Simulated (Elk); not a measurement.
# InPt (R-3m) in Elk: a series of runs

Runs on InPt. Level: LDA. Tasks: equation of state.

Program: Elk 11.2.3 (patched build). These are calculated values, not measurements. Logs are shortened: lines on timing, memory, paths and dates and some standing lists are left out, and cuts for length are marked.

## (1) Starting point

The structure is trigonal, space group R-3m (No. 166). Conventional cell: a = 3.165 Å, b = 3.165 Å, c = 12.986 Å, α = 90.00°, β = 90.00°, γ = 120.00°. Around Pt (site symmetry -3m) lie 6 In at 2.83 Å and 6 Pt at 3.16 Å. In (site symmetry -3m) is surrounded by 6 Pt at 2.83 Å and 6 In at 3.16 Å.

The cell comes from a database or a generator and needn't be the stable form of this composition.

## (2) Equation of state, LDA, 17.65 Å³/atom (volume scaled by 0.94)

Input file elk.in:

```
tasks
  0

xctype
  3

rgkmax
  10.0

gmaxvr
  20.0

lmaxapw
  10

lmaxo
  10

nrmtscf
  1.5

nxlo
  2

lorbcnd
  .true.

nempty
  8

epspot
  1e-06

epsengy
  1e-05

maxscl
  120

stype
  3

swidth
  0.001837466

tforce
  .true.

sppath
  './'

avec
  2.92933862034 1.69125444097 8.01294933159
  -2.92933862034 1.69125444097 8.01294933159
  0.00000000000 -3.38250888194 8.01294933159

atoms
  2
  'Pt.in'
  1
  0.0000000000 0.0000000000 0.0000000000   0.000 0.000 0.000
  'In.in'
  1
  0.5000000000 0.5000000000 0.5000000000   0.000 0.000 0.000

ngridk
  10 10 10
```

Input file Pt.in:

```
 'Pt'                                       : spsymb
 'platinum'                                 : spname
  -78.0000                                  : spzn
   355605.4401                              : spmass
  0.226455E-06    2.6000    42.0382    700    : rminsp, rmt, rmaxsp, nrmt
  22                                        : nstsp
   1   0   1   2.00000  T                   : nsp, lsp, ksp, occsp, spcore
   2   0   1   2.00000  T
   2   1   1   2.00000  T
   2   1   2   4.00000  T
   3   0   1   2.00000  T
   3   1   1   2.00000  T
   3   1   2   4.00000  T
   3   2   2   4.00000  T
   3   2   3   6.00000  T
   4   0   1   2.00000  T
   4   1   1   2.00000  T
   4   1   2   4.00000  T
   4   2   2   4.00000  T
   4   2   3   6.00000  T
   4   3   3   6.00000  F
   4   3   4   8.00000  F
   5   0   1   2.00000  T
   5   1   1   2.00000  F
   5   1   2   4.00000  F
   5   2   2   4.00000  F
   5   2   3   5.00000  F
   6   0   1   1.00000  F
   1                                        : apword
    0.1500   0  F                           : apwe0, apwdm, apwve
   0                                        : nlx
   7                                        : nlorb
   0   2                                    : lorbl, lorbord
    0.1500   0  F                           : lorbe0, lorbdm, lorbve
    0.1500   1  F
   1   2                                    : lorbl, lorbord
    0.1500   0  F                           : lorbe0, lorbdm, lorbve
    0.1500   1  F
   2   2                                    : lorbl, lorbord
    0.1500   0  F                           : lorbe0, lorbdm, lorbve
    0.1500   1  F
   3   2                                    : lorbl, lorbord
    0.1500   0  F                           : lorbe0, lorbdm, lorbve
    0.1500   1  F
   3   2                                    : lorbl, lorbord
    0.1500   0  F                           : lorbe0, lorbdm, lorbve
   -2.5235   0  T
   1   2                                    : lorbl, lorbord
    0.1500   0  F                           : lorbe0, lorbdm, lorbve
   -1.9151   0  T
   2   2                                    : lorbl, lorbord
    0.1500   0  F                           : lorbe0, lorbdm, lorbve
   -0.2143   0  T
```

Input file In.in:

```
 'In'                                       : spsymb
 'indium'                                   : spname
  -49.0000                                  : spzn
   209300.4102                              : spmass
  0.285714E-06    2.4100    54.7600    600    : rminsp, rmt, rmaxsp, nrmt
  16                                        : nstsp
   1   0   1   2.00000  T                   : nsp, lsp, ksp, occsp, spcore
   2   0   1   2.00000  T
   2   1   1   2.00000  T
   2   1   2   4.00000  T
   3   0   1   2.00000  T
   3   1   1   2.00000  T
   3   1   2   4.00000  T
   3   2   2   4.00000  T
   3   2   3   6.00000  T
   4   0   1   2.00000  T
   4   1   1   2.00000  F
   4   1   2   4.00000  F
   4   2   2   4.00000  F
   4   2   3   6.00000  F
   5   0   1   2.00000  F
   5   1   1   1.00000  F
   1                                        : apword
    0.1500   0  F                           : apwe0, apwdm, apwve
   0                                        : nlx
   5                                        : nlorb
   0   2                                    : lorbl, lorbord
    0.1500   0  F                           : lorbe0, lorbdm, lorbve
    0.1500   1  F
   1   2                                    : lorbl, lorbord
    0.1500   0  F                           : lorbe0, lorbdm, lorbve
    0.1500   1  F
   2   2                                    : lorbl, lorbord
    0.1500   0  F                           : lorbe0, lorbdm, lorbve
    0.1500   1  F
   1   2                                    : lorbl, lorbord
    0.1500   0  F                           : lorbe0, lorbdm, lorbve
   -2.7840   0  T
   2   2                                    : lorbl, lorbord
    0.1500   0  F                           : lorbe0, lorbdm, lorbve
   -0.6687   0  T
```

Potentials or basis: APW+lo converged.

Command:

```
$ OMP_NUM_THREADS=2 elk
```

INFO.OUT:

```text
┌─────────────────────────┐
│ Elk code version 11.2.3 │
└─────────────────────────┘

All units are atomic (Hartree, Bohr, etc.)

┌─────────────────────────────────────────────────┐
│ Ground-state run starting from atomic densities │
└─────────────────────────────────────────────────┘

Lattice vectors :
   2.929338620       1.691254441       8.012949332
  -2.929338620       1.691254441       8.012949332
   0.000000000      -3.382508882       8.012949332

Reciprocal lattice vectors :
   1.072458005      0.6191839181      0.2613763067
  -1.072458005      0.6191839181      0.2613763067
  0.2198216498E-16  -1.238367836      0.2613763067

Unit cell volume      :    238.1892595
Brillouin zone volume :    1.041399658

Muffin-tin inner radius fraction :   0.1000000000E-01

Nuclei treated as point charges

Species : 1 (Pt)
 parameters loaded from : Pt.in
 name : platinum
 nuclear charge    :   -78.00000000
 electronic charge :    78.00000000
 atomic mass :    355605.4401
 muffin-tin radius :    2.600000000
 number of radial points in muffin-tin :   1049
 inner part over the whole radius :   0.9946009578E-02
 number on inner part of muffin-tin    :    759
 approximate nuclear radius :   0.1029052813E-03
 number of mesh points to nuclear radius :    411
 atomic positions (lattice), magnetic fields (Cartesian) :
  1 :   0.00000000  0.00000000  0.00000000    0.00000000  0.00000000  0.00000000

Species : 2 (In)
 parameters loaded from : In.in
 name : indium
 nuclear charge    :   -49.00000000
 electronic charge :    49.00000000
 atomic mass :    209300.4102
 muffin-tin radius :    2.410000000
 number of radial points in muffin-tin :    897
 inner part over the whole radius :   0.9876117402E-02
 number on inner part of muffin-tin    :    644
 approximate nuclear radius :   0.8768807633E-04
 number of mesh points to nuclear radius :    337
 atomic positions (lattice), magnetic fields (Cartesian) :
  1 :   0.50000000  0.50000000  0.50000000    0.00000000  0.00000000  0.00000000

Total number of atoms per unit cell :    2
Total muffin-tin volume :    132.2548555
 ratio of muffin-tin to unit cell volume :   0.5552511299

Spin treatment :
 spin-unpolarised

Number of Bravais lattice symmetries :   12
Number of crystal symmetries         :   12
Crystal has inversion symmetry
Real symmetric eigensolver will be used

k-point grid :     10    10    10
k-point offset :    0.000000000       0.000000000       0.000000000
k-point set is reduced with full crystal symmetry group
Total number of k-points :      116

Muffin-tin radius times maximum |G+k| :    10.00000000
 using average radius
Maximum |G+k| for APW functions       :    3.992015968
Maximum (1/2)|G+k|²                   :    7.968095745
Maximum |G| for potential and density :    20.00000000
Constant for pseudocharge density :   13
 order of it for each species :   20  20
 order of it for pair densities of each species (exact exchange by exxq0 0: 24) :   20  18
Radial integration step length :    1

G-vector grid sizes :     56    56    56
Number of G-vectors :    32235

Maximum angular momentum used for
 APW functions            :   10
 outer part of muffin-tin :   10
 inner part of muffin-tin :    2

Total nuclear charge    :   -127.0000000
Total core charge       :    78.00000000
Total valence charge    :    49.00000000
Total excess charge     :    0.000000000
Total electronic charge :    127.0000000

Effective Wigner radius, rₛ :   0.7650267389

Number of empty states         :     16
Total number of valence states :     41
Total number of core states    :     78

Conduction state local-orbitals added automatically
Third-order local-orbitals added for an l without core states : F
Total number of local-orbitals :    326

Exchange-correlation functional :      3     0     0
 Perdew-Wang/Ceperley-Alder, Phys. Rev. B 45, 13244 (1992)
 gradient requirement :    0
 local density approximation (LDA)

Smearing type :    3
[... 16 lines left out ...]

Energies :
 Fermi                       :     0.21036408914860
[... 53 lines left out ...]
 muffin-tins (core leakage)
  species : 1 (Pt)
   atom 1                    :    76.65194862     (  0.4897102418E-03)
  species : 2 (In)
   atom 1                    :    47.08535006     (  0.4060170610E-03)
 total in muffin-tins        :    123.7372987
 total calculated charge     :    126.9991069
 total charge                :    127.0000000
 error                       :   0.8930580787E-03

RMS change in Kohn-Sham potential (target) :   0.8662292384E-01 (  0.1000000000E-05)
Absolute change in total energy (target)   :   0.2623334739     (  0.1000000000E-04)

[... 14 loops left out; their totals and residuals stand in TOTENERGY.OUT and RMSDVS.OUT ...]

┌──────────────────┐
│ Loop number : 17 │
└──────────────────┘

Energies :
 Fermi                       :     0.38946480776802
 sum of occupied eigenvalues :     -14853.590885512
 electron kinetic            :      27265.676068053
 core electron kinetic       :      26228.633479351
 Coulomb                     :     -51078.404449046
 Coulomb potential           :     -41453.294489534
 nuclear-nuclear             :     -2419.8361048230
 electron-nuclear            :     -55919.284436070
 Madelung                    :     -30351.757204279
 xc potential                :     -665.97246403059
 exchange                    :     -488.97911743873
 correlation                 :     -12.849937902329
 electron entropic           :    -0.23520849584230E-03
 total energy                :     -24314.557671543

Density of states at Fermi energy :    21.28613694
 (states/Hartree/unit cell)

Estimated indirect band gap :   0.1373427692E-02
 from k-point 17 to k-point 29
Estimated direct band gap   :   0.2368606124E-01
 at k-point 90

Charges :
 core                        :    78.00000000
 valence                     :    49.00000000
 interstitial                :    3.090613807
 muffin-tins (core leakage)
  species : 1 (Pt)
   atom 1                    :    76.83702940     (  0.4519248802E-03)
  species : 2 (In)
   atom 1                    :    47.07235680     (  0.3881610791E-03)
 total in muffin-tins        :    123.9093862
 total calculated charge     :    126.9991628
 total charge                :    127.0000000
 error                       :   0.8372489742E-03

RMS change in Kohn-Sham potential (target) :   0.1012539067E-07 (  0.1000000000E-05)
Absolute change in total energy (target)   :   0.3402386938E-05 (  0.1000000000E-04)

Convergence targets achieved

┌──────────────────┐
│ Loop number : 18 │
└──────────────────┘

Energies :
 Fermi                       :     0.38946480809243
 sum of occupied eigenvalues :     -14853.590885463
 electron kinetic            :      27265.676068063
 core electron kinetic       :      26228.633479364
 Coulomb                     :     -51078.404449023
 Coulomb potential           :     -41453.294489600
 nuclear-nuclear             :     -2419.8361048230
 electron-nuclear            :     -55919.284435982
 Madelung                    :     -30351.757204223
 xc potential                :     -665.97246392591
 exchange                    :     -488.97911743735
 correlation                 :     -12.849937902301
 electron entropic           :    -0.23520849334773E-03
 total energy                :     -24314.557671509

Density of states at Fermi energy :    21.28613663
 (states/Hartree/unit cell)

Estimated indirect band gap :   0.1373427970E-02
 from k-point 17 to k-point 29
Estimated direct band gap   :   0.2368606129E-01
 at k-point 90

Charges :
 core                        :    78.00000000
 valence                     :    49.00000000
 interstitial                :    3.090613807
 muffin-tins (core leakage)
  species : 1 (Pt)
   atom 1                    :    76.83702940     (  0.4519248782E-03)
  species : 2 (In)
   atom 1                    :    47.07235680     (  0.3881610790E-03)
 total in muffin-tins        :    123.9093862
 total calculated charge     :    126.9991628
 total charge                :    127.0000000
 error                       :   0.8372489720E-03

┌──────────────────────────────┐
│ Self-consistent loop stopped │
└──────────────────────────────┘

Warning : core states of species 1 leak from the muffin-tin :   0.4519248782E-03

Warning : core states of species 2 leak from the muffin-tin :   0.3881610790E-03

Wrote STATE.OUT

Forces :
 species :    1 (Pt)
  atom :    1
   Hellmann-Feynman          :     0.00000000    0.00000000    0.00000000
   IBS                       :    -0.00000000    0.00000000    0.00000000
   total force               :    -0.00000000    0.00000000    0.00000000
   total magnitude           :     0.00000000
 species :    2 (In)
  atom :    1
   Hellmann-Feynman          :     0.00000000    0.00000000    0.00000000
   IBS                       :     0.00000000   -0.00000000   -0.00000000
   total force               :     0.00000000    0.00000000   -0.00000000
   total magnitude           :     0.00000000
```

Wall time 4.3 min (2 threads of Arm Neoverse V1, shared host); peak memory 0.27 GiB.

What came out:

| Property | Result |
| --- | --- |
| Free energy | -661632.8202 eV |
| Band gap on the k mesh | none (metal or under the smearing width) |
| Density of states at the Fermi level | 0.78 states/eV per cell |

Caveat: some core charge leaks from the spheres.

## (3) Equation of state, LDA, 18.02 Å³/atom (volume scaled by 0.96)

Edit elk.in of step 2 so:

```diff
@@ -52,5 +52,5 @@
 avec
-  2.92933862034 1.69125444097 8.01294933159
-  -2.92933862034 1.69125444097 8.01294933159
-  0.00000000000 -3.38250888194 8.01294933159
+  2.94996844523 1.70316507595 8.06938041155
+  -2.94996844523 1.70316507595 8.06938041155
+  0.00000000000 -3.40633015191 8.06938041155
```

Pt.in is that of step 2.

In.in is that of step 2.

Potentials or basis: APW+lo converged.

Command:

```
$ OMP_NUM_THREADS=2 elk
```

Wall time 4.5 min (2 threads of Arm Neoverse V1, shared host); peak memory 0.27 GiB.

It converged, with:

- Free energy: -661632.8019 eV
- Band gap on the k mesh: none (metal or under the smearing width)
- Density of states at the Fermi level: 0.84 states/eV per cell

Caveat: some core charge leaks from the spheres.

## (4) Equation of state, LDA, 18.40 Å³/atom (volume scaled by 0.98)

Edit elk.in of step 3 so:

```diff
@@ -52,5 +52,5 @@
 avec
-  2.94996844523 1.70316507595 8.06938041155
-  -2.94996844523 1.70316507595 8.06938041155
-  0.00000000000 -3.40633015191 8.06938041155
+  2.97031369816 1.71491141304 8.12503306948
+  -2.97031369816 1.71491141304 8.12503306948
+  0.00000000000 -3.42982282646 8.12503306948
```

Pt.in is that of step 3.

In.in is that of step 3.

Command:

```
$ OMP_NUM_THREADS=2 elk
```

Run time: 4.6 min. Hardware: 2 threads of Arm Neoverse V1, shared host; peak memory 0.28 GiB.

Results (log left out):

```
Free energy                          : -661632.7701 eV
Band gap on the k mesh               : none (metal or under the smearing width)
Density of states at the Fermi level : 0.90 states/eV per cell
```

Caveat: some core charge leaks from the spheres.

## (5) Equation of state, LDA, 18.77 Å³/atom

Edit elk.in of step 4 so:

```diff
@@ -52,5 +52,5 @@
 avec
-  2.97031369816 1.71491141304 8.12503306948
-  -2.97031369816 1.71491141304 8.12503306948
-  0.00000000000 -3.42982282646 8.12503306948
+  2.99038399405 1.72649900388 8.17993360695
+  -2.99038399405 1.72649900388 8.17993360695
+  0.00000000000 -3.45299800795 8.17993360695
```

Pt.in is that of step 4.

In.in is that of step 4.

Command:

```
$ OMP_NUM_THREADS=2 elk
```

Run time: 4.3 min. Hardware: 2 threads of Arm Neoverse V1, shared host; peak memory 0.28 GiB.

It converged, with:

| Quantity | Value |
| --- | --- |
| Free energy | -661632.7265 eV |
| Band gap on the k mesh | none (metal or under the smearing width) |
| Density of states at the Fermi level | 0.97 states/eV per cell |

Caveat: some core charge leaks from the spheres.

## (6) Equation of state, LDA, 19.15 Å³/atom (volume scaled by 1.02)

Edit elk.in of step 5 so:

```diff
@@ -52,5 +52,5 @@
 avec
-  2.99038399405 1.72649900388 8.17993360695
-  -2.99038399405 1.72649900388 8.17993360695
-  0.00000000000 -3.45299800795 8.17993360695
+  3.01018843873 1.73793310530 8.23410693152
+  -3.01018843873 1.73793310530 8.23410693152
+  0.00000000000 -3.47586621079 8.23410693152
```

Pt.in is that of step 5.

In.in is that of step 5.

Potentials or basis: APW+lo converged.

Command:

```
$ OMP_NUM_THREADS=2 elk
```

Run time: 4.4 min. Hardware: 2 threads of Arm Neoverse V1, shared host; peak memory 0.29 GiB.

It converged, with:

```
Free energy                          : -661632.6728 eV
Band gap on the k mesh               : none (metal or under the smearing width)
Density of states at the Fermi level : 1.03 states/eV per cell
```

Caveat: some core charge leaks from the spheres.

## (7) Equation of state, LDA, 19.53 Å³/atom (volume scaled by 1.04)

Edit elk.in of step 6 so:

```diff
@@ -52,5 +52,5 @@
 avec
-  3.01018843873 1.73793310530 8.23410693152
-  -3.01018843873 1.73793310530 8.23410693152
-  0.00000000000 -3.47586621079 8.23410693152
+  3.02973566466 1.74921870146 8.28757665644
+  -3.02973566466 1.74921870146 8.28757665644
+  0.00000000000 -3.49843740312 8.28757665644
```

Pt.in is that of step 6.

In.in is that of step 6.

Command:

```
$ OMP_NUM_THREADS=2 elk
```

Wall time 4.5 min (2 threads of Arm Neoverse V1, shared host); peak memory 0.29 GiB.

Results (log left out):

```
Free energy                          : -661632.6101 eV
Band gap on the k mesh               : none (metal or under the smearing width)
Density of states at the Fermi level : 1.09 states/eV per cell
```

Caveat: some core charge leaks from the spheres.

## (8) Equation of state, LDA, 19.90 Å³/atom (volume scaled by 1.06)

Edit elk.in of step 7 so:

```diff
@@ -52,5 +52,5 @@
 avec
-  3.02973566466 1.74921870146 8.28757665644
-  -3.02973566466 1.74921870146 8.28757665644
-  0.00000000000 -3.49843740312 8.28757665644
+  3.04903386438 1.76036052235 8.34036519216
+  -3.04903386438 1.76036052235 8.34036519216
+  0.00000000000 -3.52072104470 8.34036519216
```

Pt.in is that of step 7.

In.in is that of step 7.

Command:

```
$ OMP_NUM_THREADS=2 elk
```

Run time: 4.5 min. Hardware: 2 threads of Arm Neoverse V1, shared host; peak memory 0.29 GiB.

The run converged. Its results:

```yaml
Free_energy: -661632.5399 eV
Band_gap_on_the_k_mesh: none (metal or under the smearing width)
Density_of_states_at_the_Fermi_level: 1.15 states/eV per cell
```

Caveat: some core charge leaks from the spheres.

## (9) Equation of state, LDA

Potentials or basis: APW+lo converged.

No new run: the results of the series are fitted here.

Results:

* Equilibrium volume: 17.40 Å³/atom (rough: see the caveat)
* Bulk modulus at fixed shape and positions: 168 GPa (rough)

Energy against volume, from the lowest point:
```tsv
volume (Å³/atom)	energy (meV/atom)
17.648	0.00
18.023	9.15
18.399	25.06
18.774	46.87
19.150	73.71
19.525	105.04
19.901	140.13
```

Caveat: the minimum lies near or beyond the end of the volumes run; the cell was scaled at fixed shape and fractional positions, which overstates the stiffness of a crystal with free parameters, most of all of layers and chains. The run has no spin-orbit coupling, so splittings on Pt are missing.
